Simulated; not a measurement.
# Ag4Cl: a trial structure relaxed, part 2 of 2

Where does this trial cell of Ag4Cl go when cell and atoms are let free?

DFT PBE, scalar-relativistic, plane waves, PAW. Earlier steps stand in the parts before.

### 5 Spin check on a coarse mesh

File input.yaml:

```yaml
crystal:
  lattice:
    - [-3.083671411, 3.083671411, 3.083671411]
    - [3.083671411, -3.083671411, 3.083671411]
    - [3.083671411, 3.083671411, -3.083671411]
  atoms:
    - { symbol: Ag, position: [0.0, 0.0, 0.5], spin: 1.0 }
    - { symbol: Ag, position: [0.0, 0.5, 0.0], spin: 1.0 }
    - { symbol: Ag, position: [0.5, 0.0, 0.0], spin: 1.0 }
    - { symbol: Ag, position: [0.5, 0.5, 0.5], spin: 1.0 }
    - { symbol: Cl, position: [0.0, 0.0, 0.0] }
basis:
  ecutwfc: 420
kpoints:
  mp_grid: { grid: [4, 4, 4] }
hamiltonian:
  xc: pbe
scf:
  occupations: { method: gaussian, width: 0.1 }
  lower_state_search: "off"
output:
  forces: true
  stress: true
  eigenvalues: true
  populations: true
magnetization:
  spin_polarized: true
```

Started as:

```bash
> dft run input.yaml --threads 1 --pin off --max-ram 2048MiB --backend cpu --events-out ev --progress --plain --runs-dir out
```

What it wrote (excerpt; [...] marks lines left out):

```text
[...]
SCF converged after 16 iterations
Magnetization: -0.0000 μB (41.5000 up, 41.5000 down)
Absolute magnetization: 0.0000 μB (∫|ρ↑−ρ↓|, with the PAW one-centre terms)
Spin contamination: 0.0000 ħ² per cell (⟨S²⟩ above its minimum at these occupations)
Per-site moments (μB) at R_I (Å): [(-5.663932065388869e-7, 1.1015968337755444), (-5.66393206357187e-7, 1.1015968337755444), (-5.663932065910569e-7, 1.1015968337755444), (-5.66393206253091e-7, 1.1015968337755444), (-3.3833973710066843e-6, 1.1015968337755444)]
Free energy (F): -31439.098142 eV
[...]
E sigma→0 (E₀):  -31439.088595 eV
Entropy (-TS):   -0.019094 eV (-3.819 meV/atom)
Fermi energy:    10.501841 eV
[...]
--- Forces (eV/Å), atoms counted from 1 ---
  atom   1  Ag     0.00000000     0.00000000    -0.00000000
  atom   2  Ag     0.00000000    -0.00000000    -0.00000000
  atom   3  Ag     0.00000000    -0.00000000    -0.00000000
  atom   4  Ag     0.00000000    -0.00000000     0.00000000
  atom   5  Cl    -0.00000000     0.00000000     0.00000000
[...]
--- Stress (GPa, compression-positive) ---
        0.286119       0.000000      -0.000000
        0.000000       0.286119       0.000000
        0.000000       0.000000       0.286119
  P = ⅓ Tr σ = 0.2861 GPa (2.861 kbar)
--- Band table (eV; the first three rows and the last of 16) ---
[...]
--- Löwdin populations: 5 sites ---
  site symbol       q [e]    m [muB]
     0     Ag     18.7875    -0.0000
     1     Ag     18.7875    -0.0000
     2     Ag     18.7875    -0.0000
     3     Ag     18.7875    -0.0000
     4     Cl      7.3577    -0.0000
  spilling = 0.005930 (of n_electrons = 83.000000)
```

It took 9.8 s on 1 thread of Arm Neoverse V2, shared host; peak memory 0.37 GiB.

Site by site:

| atom | Löwdin electrons |
| --- | --- |
| Ag1 | 18.79 |
| Ag2 | 18.79 |
| Ag3 | 18.79 |
| Ag4 | 18.79 |
| Cl5 | 7.36 |

The Löwdin counts miss 0.49 of the 83 electrons, which the atomic orbitals do not span, so they are no charges.

The same cell is solved with trial moments on Ag. The largest site moment that stays is 0.00 μB and the cell's total 0.00 μB. The workflow keeps spin only above 0.25 μB on a site, so the next run goes without spin.

### 6 Full relaxation

The end of the coarse run is made exact in the group found at a tolerance of 0.06 Å and reduced to its primitive cell.

File input.yaml:

```yaml
crystal:
  lattice:
    - [-3.083671411, 3.083671411, 3.083671411]
    - [3.083671411, -3.083671411, 3.083671411]
    - [3.083671411, 3.083671411, -3.083671411]
  atoms:
    - { symbol: Ag, position: [0.0, 0.0, 0.5] }
    - { symbol: Ag, position: [0.0, 0.5, 0.0] }
    - { symbol: Ag, position: [0.5, 0.0, 0.0] }
    - { symbol: Ag, position: [0.5, 0.5, 0.5] }
    - { symbol: Cl, position: [0.0, 0.0, 0.0] }
basis:
  ecutwfc: 420
kpoints:
  mp_grid: { grid: [10, 10, 10] }
hamiltonian:
  xc: pbe
scf:
  occupations: { method: gaussian, width: 0.1 }
output:
  forces: true
  stress: true
  eigenvalues: true
relax:
  adjacent_minimum: "off"
  f_tol: 0.01
  max_steps: 80
  cell: { stress_tol: 0.05 }
```

Started as:

```bash
> dft run input.yaml --threads 1 --pin off --max-ram 2048MiB --backend cpu --events-out ev --progress --plain --runs-dir out
```

What it wrote (excerpt; [...] marks lines left out):

```text
Warning: RAYON_NUM_THREADS=1 ignored (pool sized by the plan → 1); use --threads N
[...]
[... 4 set-up lines as earlier in the session ...]
[...]
Crystal: 5 atoms, lattice volume = 117.291 Å³
Basis set: ecut = 420 eV, 2315 PW (Γ), exchange–correlation on 72×72×72 points (8 copies of the dense FFT grid, shifted against one another)
Bands: 50, of which v1, the nominal top of the filled ones, is band 42 counted from 1 (41 counted from 0)
[... 1 set-up line as earlier in the session ...]
Space group: Im-3m (ITA 229), of the structure as read, at distance tolerance 4.9e-5 Å
k-points: 47 of 1000
[...]
SCF iter   1: F=—  HF=-31439.063922 eV  |F-HF|=—  |Δ(HF+E_count)|=         —  Δρ=2.67e-3  dr2=1.81e-2  ethr=1.77e-3  ⟨swp⟩=6.3  Hψ=7978  notcnv=0  defer=12
[...]
        0.047005      -0.000000       0.000000
       -0.000000       0.047005      -0.000000
        0.000000      -0.000000       0.047005
  P = ⅓ Tr σ = 0.0470 GPa (0.470 kbar)
--- Band table (eV; the first three rows and the last of 47) ---
[...]
--- Relaxed structure (2 steps of the walk, 2 accepted, 1 SCFs on fresh bases) ---
  F+E_penalty+E_count = -31439.06418669 eV   max|allowed force component| = 2.036e-28 eV/Å   (the final SCF, on the basis selected at the relaxed cell)
  cell:  # Å, volume = 118.6695 Å³
    - [-3.0957060990978698, 3.0957060990978698, 3.0957060990978698]
    - [3.0957060990978698, -3.0957060990978698, 3.0957060990978698]
    - [3.0957060990978698, 3.0957060990978698, -3.0957060990978698]
  atoms:
    - { symbol: Ag, position: [0.0, 0.0, 0.5000000000000001] }
    - { symbol: Ag, position: [0.0, 0.5000000000000001, 0.0] }
    - { symbol: Ag, position: [0.5000000000000001, 0.0, 0.0] }
    - { symbol: Ag, position: [0.5000000000000001, 0.5000000000000001, 0.5000000000000001] }
    - { symbol: Cl, position: [5.2046453931426786e-37, 4.1637163145141514e-35, 1.50934716401138e-35] }
```

Run time: 38 s. Hardware: 1 thread of Arm Neoverse V2, shared host; peak memory 0.47 GiB.

The steps of the relaxation:

| step | E - E(step 1) (eV/cell) | largest force component (eV/Å) | pressure (GPa) | volume (Å³) |
| --- | --- | --- | --- | --- |
| 1 | 0.0000 | 0.0000 | 0.47 | 117.29 |
| 2 | -0.0018 | 0.0000 | 0.05 | 118.67 |
| 3 | -0.0022 | 0.0000 | 0.05 | 118.67 |

Step 1 is the start. Step 3 repeats the geometry before it on a plane-wave basis chosen anew for that cell, so its energy need not be comparable with the rows above.

Lengths and angles in the start's conventional setting:

|  | before | after | change |
| --- | --- | --- | --- |
| a (Å) | 6.167 | 6.191 | +0.4 % |
| b (Å) | 6.167 | 6.191 | +0.4 % |
| c (Å) | 6.167 | 6.191 | +0.4 % |
| volume (Å³/atom) | 23.46 | 23.73 | +1.2 % |
| shortest distance (Å) | 2.671 | 2.681 | +0.4 % |
| space group (0.01 Å) | Im-3m | Im-3m | same |

The run keeps the 48 symmetry operations of the start, so it could not have lowered the symmetry.

### 7 Outcome

This closing draws on all 2 parts. Changes of volume or cell count from the first structure of part 1.

| quantity | value |
| --- | --- |
| symmetry at the end (tolerance 0.05 Å) | space group Im-3m (No. 229) |
| conventional cell | a = 6.191 Å, b = 6.191 Å, c = 6.191 Å, α = 90.00°, β = 90.00°, γ = 90.00° |
| volume | 23.73 Å³/atom |
| energy over the elements (uncorrected; H, N, O, F and Cl as molecules) | +0.52 eV/atom |
| gap on the mesh | none (metal) |

In words: The space group Im-3m (No. 229) is kept, and the volume per atom grows by 10.0 % from the first guess. With a positive formation energy it can't be a ground state. No finished test with a distortion of lower symmetry is shown, so the end may be a saddle point. A spin-polarised run here lost its starting moments, which speaks against magnetism, though one start doesn't rule it out. Other magnetic orders were not searched.
